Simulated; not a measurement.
# SrAg4Sb2: structure and electronic properties

Aim: for SrAg4Sb2, relax cell and atoms and see whether it has a gap, which orbitals make up the states near it and how charge is shared.

Computed with an electronic-structure code (DFT LDA, scalar-relativistic, plane waves, PAW, unless a step's input says otherwise).

**Measured values to compare with.**

“Fermiology and transport properties of the proposed topological crystalline insulator SrAg4Sb2”, 2024, arxiv:2404.14561 quotes, for a bulk crystal of SrAg4Sb2: lattice constant a 4.7404 ± 0.0004 Å; lattice constant c 25.029 ± 0.002 Å.

How close the calculation comes is told below.

## Step 1: The starting structure

The structure is trigonal, space group R-3m (No. 166). The conventional cell has a = 4.740 Å, b = 4.740 Å, c = 25.029 Å, α = 90.00°, β = 90.00°, γ = 120.00°. Around Sr (site symmetry -3m) lie 6 Sb at 3.37 Å and 8 Ag at 3.55 to 3.74 Å. Around Ag (site symmetry 3m) lie 4 Sb at 2.82 to 3.16 Å and 6 Ag at 2.92 to 3.00 Å. Ag (site symmetry 3m) has 3 Sb at 2.80 Å and 3 Ag at 2.92 Å as nearest neighbours. Sb (site symmetry 3m) has 7 Ag at 2.80 to 3.16 Å as nearest neighbours.

As a file:

```xyz
7
Lattice="2.3702 1.3684 8.3430 -2.3702 1.3684 8.3430 0.0000 -2.7369 8.3430" Properties=species:S:1:pos:R:3 pbc="T T T"
Sr    0.0000    0.0000    0.0000
Ag    0.0000    0.0000    3.5524
Ag    0.0000    0.0000   21.4766
Ag    0.0000    0.0000   10.8881
Ag    0.0000    0.0000   14.1409
Sb    0.0000    0.0000    6.3717
Sb    0.0000    0.0000   18.6573
```

The structure comes from the Crystallography Open Database.

## Step 2: Probe: one point at the start

The input, input.yaml:

```yaml
crystal:
  lattice:
    - [2.3702, 1.368435608, 8.343]
    - [-2.3702, 1.368435608, 8.343]
    - [0.0, -2.7368712161, 8.343]
  atoms:
    - { symbol: Sr, position: [0.0, 0.0, 0.0] }
    - { symbol: Ag, position: [0.14193, 0.14193, 0.14193] }
    - { symbol: Ag, position: [0.85807, 0.85807, 0.85807] }
    - { symbol: Ag, position: [0.43502, 0.43502, 0.43502] }
    - { symbol: Ag, position: [0.56498, 0.56498, 0.56498] }
    - { symbol: Sb, position: [0.254571, 0.254571, 0.254571] }
    - { symbol: Sb, position: [0.745429, 0.745429, 0.745429] }
basis:
  ecutwfc: 420
kpoints:
  mp_grid: { grid: [6, 6, 6] }
hamiltonian:
  xc: lda
scf:
  occupations: { method: gaussian, width: 0.1 }
output:
  forces: true
  stress: true
  eigenvalues: true
```

Command:

```console
dft run input.yaml --threads 2 --pin off --max-ram 5120MiB --backend cpu --events-out ev --progress --plain --runs-dir out
```

Output (excerpt; [...] marks lines left out):

```text
[...]
SCF converged after 9 iterations
Free energy (F): -45950.586875 eV
[...]
E sigma→0 (E₀):  -45950.581945 eV
Entropy (-TS):   -0.009861 eV (-1.409 meV/atom)
Fermi energy:    12.673503 eV
[...]
--- Forces (eV/Å), atoms counted from 1 ---
  atom   1  Sr     0.00000000     0.00000000     0.00000000
  atom   2  Ag     0.00000000    -0.00000000     0.07858380
  atom   3  Ag     0.00000000     0.00000000    -0.07858380
  atom   4  Ag     0.00000000    -0.00000000     0.10361913
  atom   5  Ag     0.00000000     0.00000000    -0.10361913
  atom   6  Sb     0.00000000     0.00000000    -0.15166381
  atom   7  Sb     0.00000000    -0.00000000     0.15166381
[...]
--- Stress (GPa, compression-positive) ---
       -5.133428       0.000000       0.000000
        0.000000      -5.133428      -0.000000
        0.000000      -0.000000      -3.852979
  P = ⅓ Tr σ = -4.7066 GPa (-47.066 kbar)
--- Band table (eV; the first three rows and the last of 32) ---
[...]
```

Run time: 14 s. Hardware: 2 threads of AMD EPYC (Zen 3), shared host; peak memory 0.63 GiB.

Read-out: pressure -4.7 GPa, largest force 0.15 eV/Å, gap on this mesh none (metal). The gap decides the next run's mesh: 9×9×9 points.

## Step 3: Relaxing cell and atoms

Edit input.yaml of step 2 so:

```diff
@@ -16,3 +16,3 @@
 kpoints:
-  mp_grid: { grid: [6, 6, 6] }
+  mp_grid: { grid: [9, 9, 9] }
 hamiltonian:
@@ -25 +25,10 @@
   eigenvalues: true
+  write_density: true
+  write_potential: true
+  elf: true
+  volumetric_format: npy
+relax:
+  adjacent_minimum: "off"
+  f_tol: 0.005
+  max_steps: 80
+  cell: { stress_tol: 0.05 }
```

Command:

```console
dft run input.yaml --threads 2 --pin off --max-ram 5120MiB --backend cpu --events-out ev --progress --plain --runs-dir out
```

Output:

```text
Warning: RAYON_NUM_THREADS=2 ignored (pool sized by the plan → 2); use --threads N
basis.fft_grid_basis auto: the FFT boxes are laid along the combinations [[1, -1, 0], [0, 1, 0], [0, -1, 1]] of the cell's own vectors, 4.740, 8.780 and 4.740 Å long. The dense box has 32×60×32 points. Along the cell's own vectors, as sized, it would have 60×60×60, 3.52 times as many. Of the 12 symmetry operations that the crystal satisfies within crystal.symmetry.tolerance (time reversal apart; of a slab, those that keep its plane) the dense box along the cell's own vectors carries 12, and the one as laid loses 8 of those. basis.fft_grid_basis: typed keeps the cell's own vectors: state it where this run's energies or levels are differenced outside the engine with another run's, or held beside a run that keeps those vectors. Those combinations have planes normal to reciprocal vector 3, as the cell's own vectors have. Each planar average written beside output.write_density, output.write_potential has a row for each plane of the box: 32. The volumetric files lie along those combinations, not along the cell's own vectors: a cube or XSF file states them, and fields.json those of NumPy files.
Engine: dft, x86_64-unknown-linux-gnu
Pseudopotentials: kind: paw
Pseudopotential: Sr, paw, valence charge 10, recommended cutoff 420 eV (normal), Sr.paw
Pseudopotential: Ag, paw, valence charge 19, recommended cutoff 420 eV (normal), Ag.paw
Pseudopotential: Sb, paw, valence charge 15, recommended cutoff 420 eV (normal), Sb.paw
Functional definition: SPW92
  exchange = slater_x
  correlation = pw_c
Crystal: 7 atoms, lattice volume = 162.361 Å³
Basis set: ecut = 420 eV, 3165 PW (Γ), FFT grids on a1−a2, a2, −a2+a3
Bands: 70, of which v1, the nominal top of the filled ones, is band 58 counted from 1 (57 counted from 0)
Symmetry: 12 space group operations
Space group: R-3m (ITA 166), of the structure as read, at distance tolerance 5.5e-5 Å
k-points: 85 of 729
Non-local potential: Sr, projectors of the file, l = 0: 3, l = 1: 2, l = 2: 2
Non-local potential: Ag, projectors of the file, l = 0: 3, l = 1: 2, l = 2: 2, l = 3: 1
Non-local potential: Sb, projectors of the file, l = 0: 2, l = 1: 2, l = 2: 2, l = 3: 2
PAW form: soft (Blöchl's): semilocal exchange-correlation on the pseudo side does not see the compensation charge
PAW frozen core: Sr, regenerated for the run's functional, and the local potential with it (the file was generated under x = pbe(κ = 0.804, μ = 0.2195149727645171), c = pbe(β = 0.06672455060314922))
PAW frozen core: Ag, regenerated for the run's functional, and the local potential with it (the file was generated under x = pbe(κ = 0.804, μ = 0.2195149727645171), c = pbe(β = 0.06672455060314922))
PAW frozen core: Sb, regenerated for the run's functional, and the local potential with it (the file was generated under x = pbe(κ = 0.804, μ = 0.2195149727645171), c = pbe(β = 0.06672455060314922))
PAW one-centre angular grid: Sr, 110 points (default); XC on 64 Gauss nodes
PAW one-centre angular grid: Ag, 590 points (default); XC on 64 Gauss nodes
PAW one-centre angular grid: Sb, 590 points (default); XC on 64 Gauss nodes
Initial density: superposition of atomic densities (neutral atoms: chi_scale 0, normalization atom), corrected by the library's trained network
Initial wavefunctions: pseudopotential atomic-orbital guess
Functional: x = slater, c = lda
SCF iter   1: F=—  HF=-45950.647722 eV  |F-HF|=—  |Δ(HF+E_count)|=         —  Δρ=9.49e-3  dr2=1.21e-1  ethr=1.77e-3  ⟨swp⟩=8.1  Hψ=25882  notcnv=0  defer=46
preconditioner: auto → Kerker (q_TF=auto, 2.580 Å⁻¹)  [metal: Δε(μ)=0.019 eV  Ē_g=9.542 eV  σ=0.100 eV  W_gap=0.11  n_scr=42 (ndim 8)  ℏωp=22.9 eV  f_vac=0.000  D(μ)=1.06/eV (n_scr^D=2)]
SCF iter   2: F=—  HF=-45950.624048 eV  |F-HF|=—  |Δ(HF+E_count)|=   2.37e-2  Δρ=3.78e-3  dr2=2.18e-2  ethr=1.05e-4  ⟨swp⟩=2.0  Hψ=8731  notcnv=0  defer=68
SCF iter   3: F=—  HF=-45950.620302 eV  |F-HF|=—  |Δ(HF+E_count)|=   3.75e-3  Δρ=1.44e-3  dr2=8.13e-3  ethr=1.88e-5  ⟨swp⟩=1.1  Hψ=5708  notcnv=0  defer=68
SCF iter   4: F=—  HF=-45950.618923 eV  |F-HF|=—  |Δ(HF+E_count)|=   1.38e-3  Δρ=3.57e-4  dr2=1.47e-3  ethr=7.01e-6  ⟨swp⟩=2.0  Hψ=5817  notcnv=0  defer=68
SCF iter   5: F=—  HF=-45950.618680 eV  |F-HF|=—  |Δ(HF+E_count)|=   2.43e-4  Δρ=1.87e-4  dr2=1.19e-4  ethr=1.26e-6  ⟨swp⟩=2.0  Hψ=5983  notcnv=0  defer=68
SCF iter   6: F=—  HF=-45950.618682 eV  |F-HF|=—  |Δ(HF+E_count)|=   2.57e-6  Δρ=7.05e-5  dr2=1.87e-5  ethr=1.02e-7  ⟨swp⟩=2.4  Hψ=8784  notcnv=0  defer=68
SCF iter   7: F=—  HF=-45950.618673 eV  |F-HF|=—  |Δ(HF+E_count)|=   9.38e-6  Δρ=4.33e-5  dr2=4.38e-6  ethr=1.61e-8  ⟨swp⟩=2.0  Hψ=9425  notcnv=0  defer=68
SCF iter   8: F=—  HF=-45950.618672 eV  |F-HF|=—  |Δ(HF+E_count)|=   7.96e-7  Δρ=1.37e-5  dr2=3.98e-7  ethr=3.77e-9  ⟨swp⟩=2.0  Hψ=8072  notcnv=0  defer=69
SCF iter   9: F=-45950.618672 eV  HF=-45950.618672 eV  |F-HF|=1.72e-8  |Δ(HF+E_count)|=   5.15e-8  Δρ=3.42e-6  dr2=3.30e-8  ethr=8.62e-11  ⟨swp⟩=14.9  Hψ=45784  notcnv=0
SCF 1 converged in 9 iterations: F = -45950.618672 eV  dr2 = 3.30e-8
relax step   1: F+E_penalty+E_count = -45950.61867225 eV  Δ(F+E_penalty+E_count) = +0.000e0 eV  max|allowed force component| = 1.855e-1 eV/Å  Δτ_max = 0.0000 Å  P = -4.705 GPa  Ω = 162.361 Å³  (9 SCF iters, dr2 threshold 1.00e-7 eV, accepted)
[... from here on, the SCF cycles and remarks between the steps are left out ...]
relax step   2: F+E_penalty+E_count = -45950.64174629 eV  Δ(F+E_penalty+E_count) = -2.307e-2 eV  max|allowed force component| = 7.232e-1 eV/Å  Δτ_max = 0.0870 Å  P = +5.662 GPa  Ω = 144.180 Å³  energy of the carried Pulay correction = +3.027e-3 eV  (9 SCF iters, dr2 threshold 7.00e-7 eV, accepted)
relax step   3: F+E_penalty+E_count = -45950.79811459 eV  Δ(F+E_penalty+E_count) = -1.564e-1 eV  max|allowed force component| = 6.861e-2 eV/Å  Δτ_max = 0.0613 Å  P = -0.658 GPa  Ω = 152.204 Å³  energy of the carried Pulay correction = +1.648e-3 eV  (8 SCF iters, dr2 threshold 7.00e-7 eV, accepted)
relax step   4: F+E_penalty+E_count = -45950.80207159 eV  Δ(F+E_penalty+E_count) = -3.957e-3 eV  max|allowed force component| = 2.952e-2 eV/Å  Δτ_max = 0.0146 Å  P = -0.066 GPa  Ω = 151.290 Å³  energy of the carried Pulay correction = +1.801e-3 eV  (6 SCF iters, dr2 threshold 7.00e-7 eV, accepted)
relax step   5: F+E_penalty+E_count = -45950.80249759 eV  Δ(F+E_penalty+E_count) = -4.260e-4 eV  max|allowed force component| = 1.238e-2 eV/Å  Δτ_max = 0.0101 Å  P = +0.045 GPa  Ω = 151.166 Å³  energy of the carried Pulay correction = +1.822e-3 eV  (5 SCF iters, dr2 threshold 5.45e-8 eV, accepted)
relax step   6: F+E_penalty+E_count = -45950.80260544 eV  Δ(F+E_penalty+E_count) = -1.079e-4 eV  max|allowed force component| = 2.811e-3 eV/Å  Δτ_max = 0.0067 Å  P = +0.007 GPa  Ω = 151.201 Å³  energy of the carried Pulay correction = +1.816e-3 eV  (7 SCF iters, dr2 threshold 9.58e-9 eV, accepted)
relax step   7: F+E_penalty+E_count = -45950.80053769 eV  Δ(F+E_penalty+E_count) = +2.068e-3 eV  max|allowed force component| = 2.972e-3 eV/Å  Δτ_max = 0.0000 Å  P = +0.012 GPa  Ω = 151.201 Å³  stress off target by 3.02e-2 GPa  SCF on the basis re-selected at this cell (its energy is not comparable with the rows above)  (6 SCF iters)
basis re-selected at this cell: Δ(F+E_penalty+E_count) = +2.068e-3 eV, ΔP = +0.005 GPa vs the last step (what re-selecting the basis moved, of the pressure what is left beyond the Pulay correction that the steps carried, after the strain that the cell walked since its last selection, with what the two solves' SCF thresholds leave and, on support functions, any second-order correction that the steps lacked; it is no measure of the basis error at this ecutwfc). This SCF's stress stands 3.02e-2 GPa from its target on what of the cell is left free (relax.cell.stress_tol is 5.00e-2 GPa) and its largest allowed force component is 2.97e-3 eV/Å (relax.f_tol is 5.00e-3 eV/Å): within both
SCF converged after 6 iterations
Free energy (F): -45950.800538 eV
Harris-Foulkes:  -45950.800538 eV  (|F-HF|=7.28e-12)
Internal energy: -45950.794807 eV  (E = F + TS)
E sigma→0 (E₀):  -45950.797673 eV
Entropy (-TS):   -0.005730 eV (-0.819 meV/atom)
Fermi energy:    13.826935 eV
--- Per-component energies (eV) ---
  E_band       = -1495.460576
  E_kinetic    = 2780.103871
  E_local      = -17485.176144  (includes V_loc(G=0)·N_el)
  E_nonlocal   = 1287.271641
  E_hartree    = 7957.628039
  E_xc         = -1185.831779
  E_vxc        = -1299.998842  (∫ρ·V_xc dr)
  E_paw        = -26535.193004  (= ΣΔE_a)
  E_vpaw       = -2692.918544  (= ΣTr[D̂ρ^β])
  E_aug_tail   = 0.001017  (compensation charges beyond the density's cutoff)
  E_ewald      = -12773.909459
  E_core_change = 4.311012  (= ΣΔE_core)
  E_smearing   = -0.005730  (= −TS)
  E_closure    = -0.000000  (closes the sum)
  Σ components = -45950.800538   (vs F -45950.800538, Δ=0.00e0)
--- Forces (eV/Å), atoms counted from 1 ---
  atom   1  Sr    -0.00000000     0.00000000    -0.00000000
  atom   2  Ag    -0.00000000     0.00000000    -0.00297166
  atom   3  Ag     0.00000000    -0.00000000     0.00297166
  atom   4  Ag    -0.00000000    -0.00000000     0.00054404
  atom   5  Ag     0.00000000     0.00000000    -0.00054404
  atom   6  Sb    -0.00000000    -0.00000000     0.00013224
  atom   7  Sb     0.00000000     0.00000000    -0.00013224
  max |Σ_I F_I| component: 4.63e-18 eV/Å
--- Stress (GPa, compression-positive) ---
        0.003078      -0.000000      -0.000000
       -0.000000       0.003078      -0.000000
       -0.000000      -0.000000       0.030157
  P = ⅓ Tr σ = 0.0121 GPa (0.121 kbar)
--- Band table (eV; the first three rows and the last of 85) ---
  k-point 0: bands = ["-78.4913", "-78.4901", "-78.3455", "-78.3378", "-42.0738", "-42.0738", "-42.0719", "-42.0719", "-41.9972", "-41.9770", "-41.9351", "-41.9244", "-41.8967", "-41.8967", "-41.8523", "-41.8523", "-21.5010", "-14.9421", "-14.9421", "-14.9416", "-14.9416", "-14.9411", "-14.9407", "-14.9225", "-14.9225", "-14.9220", "-14.9220", "-3.6776", "-3.5659", "-3.5659", "2.7905", "3.6077", "7.4850", "7.4850", "7.9198", "7.9249", "7.9249", "8.0468", "8.0468", "8.1987", "8.1987", "8.3346", "8.4723", "9.1147", "9.1147", "9.3891", "9.4028", "9.5398", "9.5398", "9.7205", "9.7205", "9.9433", "9.9433", "13.0098", "13.4513", "13.4513", "14.1106", "14.5003", "14.5003", "15.0921", "15.2710", "16.2561", "16.2561", "17.6058", "17.6058", "18.1349", "18.1691", "18.1691", "18.3063", "18.8366"]
[... 3 lines left out ...]
--- Relaxed structure (6 steps of the walk, 6 accepted, 1 SCFs on fresh bases) ---
  F+E_penalty+E_count = -45950.80053769 eV   max|allowed force component| = 2.972e-3 eV/Å   (the final SCF, on the basis selected at the relaxed cell)
  cell:  # Å, volume = 151.2014 Å³
    - [2.3105772926541204, 1.3340124218809606, 8.175687472875012]
    - [-2.3105772926541204, 1.3340124218809606, 8.175687472875012]
    - [7.334729626799709e-34, -2.668024843810919, 8.175687472867017]
  atoms:
    - { symbol: Sr, position: [-6.312027852946077e-20, -6.312027852945977e-20, -6.312027853211592e-20] }
    - { symbol: Ag, position: [0.14294340254969584, 0.14294340254969584, 0.14294340254969584] }
    - { symbol: Ag, position: [0.857056597450304, 0.857056597450304, 0.8570565974503042] }
    - { symbol: Ag, position: [0.437509985888294, 0.437509985888294, 0.43750998588829404] }
    - { symbol: Ag, position: [0.5624900141117061, 0.5624900141117061, 0.5624900141117061] }
    - { symbol: Sb, position: [0.25602926184377106, 0.25602926184377106, 0.25602926184377106] }
    - { symbol: Sb, position: [0.7439707381562288, 0.7439707381562288, 0.7439707381562288] }
```

Wall time 5.3 min (2 threads of AMD EPYC (Zen 3), shared host); peak memory 0.96 GiB.

Step by step:

| step | energy from step 1 (eV/cell) | largest force component (eV/Å) | pressure (GPa) | volume (Å³) |
| --- | --- | --- | --- | --- |
| 1 | 0.0000 | 0.1855 | -4.70 | 162.36 |
| 2 | -0.0231 | 0.7232 | 5.66 | 144.18 |
| 3 | -0.1794 | 0.0686 | -0.66 | 152.20 |
| 4 | -0.1834 | 0.0295 | -0.07 | 151.29 |
| 5 | -0.1838 | 0.0124 | 0.05 | 151.17 |
| 6 | -0.1839 | 0.0028 | 0.01 | 151.20 |
| 7 | -0.1819 | 0.0030 | 0.01 | 151.20 |

Step 1 is the start. Step 7 repeats the geometry before it on a plane-wave basis chosen anew for that cell, so its energy need not be comparable with the rows above.

Lengths and angles in the start's conventional setting:

|  | before | after | change |
| --- | --- | --- | --- |
| a (Å) | 4.740 | 4.621 | -2.5 % |
| b (Å) | 4.740 | 4.621 | -2.5 % |
| c (Å) | 25.029 | 24.527 | -2.0 % |
| volume (Å³/atom) | 23.19 | 21.60 | -6.9 % |
| shortest distance (Å) | 2.796 | 2.748 | -1.7 % |
| space group (0.01 Å) | R-3m | R-3m | same |

The run keeps the 12 symmetry operations of the start, so it could not have lowered the symmetry.

Axes a, b and c in the maps are those of this run's conventional cell (a, b, c = 4.621, 4.621, 24.527 Å).

Density in a lattice plane of the grid's cell (edges 4.62 and 24.53 Å, at 0.000 of the third edge), which holds Sr and Ag and Sb.

Ten even steps from ' ' (0.04 e/Å³) to '@' (19.29 e/Å³):
```
            
            
@@..      ..
            
@@          
            
            
            
##          
            
##          
            
            
            
@@          
            
@@..      ..
            
            
            
```
Columns run along the first of these edges and rows up along the second, over one cell in 6 and 20 even steps from the bottom left corner. Atoms in the plane (fractional): Sr at (0.00, 0.00), Ag at (0.00, 0.14), Ag at (0.00, 0.86), Ag at (0.00, 0.44), Ag at (1.00, 0.56), Sb at (0.00, 0.26), Sb at (1.00, 0.74).

ELF in the same plane.

Ten even steps from ' ' (0.00) to '@' (0.85):
```
--  ==**==  
--::------::
@@==......==
----::..::--
  --==::==--
++##..  ..##
..    ..    
==::==**++::
%%==::::::==
............
%%==::::::==
==::++**==::
..    ..    
++##..  ..##
  --==::==--
----::..::--
@@==......==
--::------::
--  ==**==  
  @@  ..  @@
```
Columns run along the first of these edges and rows up along the second, over one cell in 6 and 20 even steps from the bottom left corner. Atoms in the plane (fractional): Sr at (0.00, 0.00), Ag at (0.00, 0.14), Ag at (0.00, 0.86), Ag at (0.00, 0.44), Ag at (1.00, 0.56), Sb at (0.00, 0.26), Sb at (1.00, 0.74).

Both are smooth fields of the valence electrons: close to the nuclei they are not physical.

Outside the cores ELF peaks at 0.68 beside Sb, off the lines to its neighbours, 1.4 Å from Sb.

(Continued in part 2 of 2.)
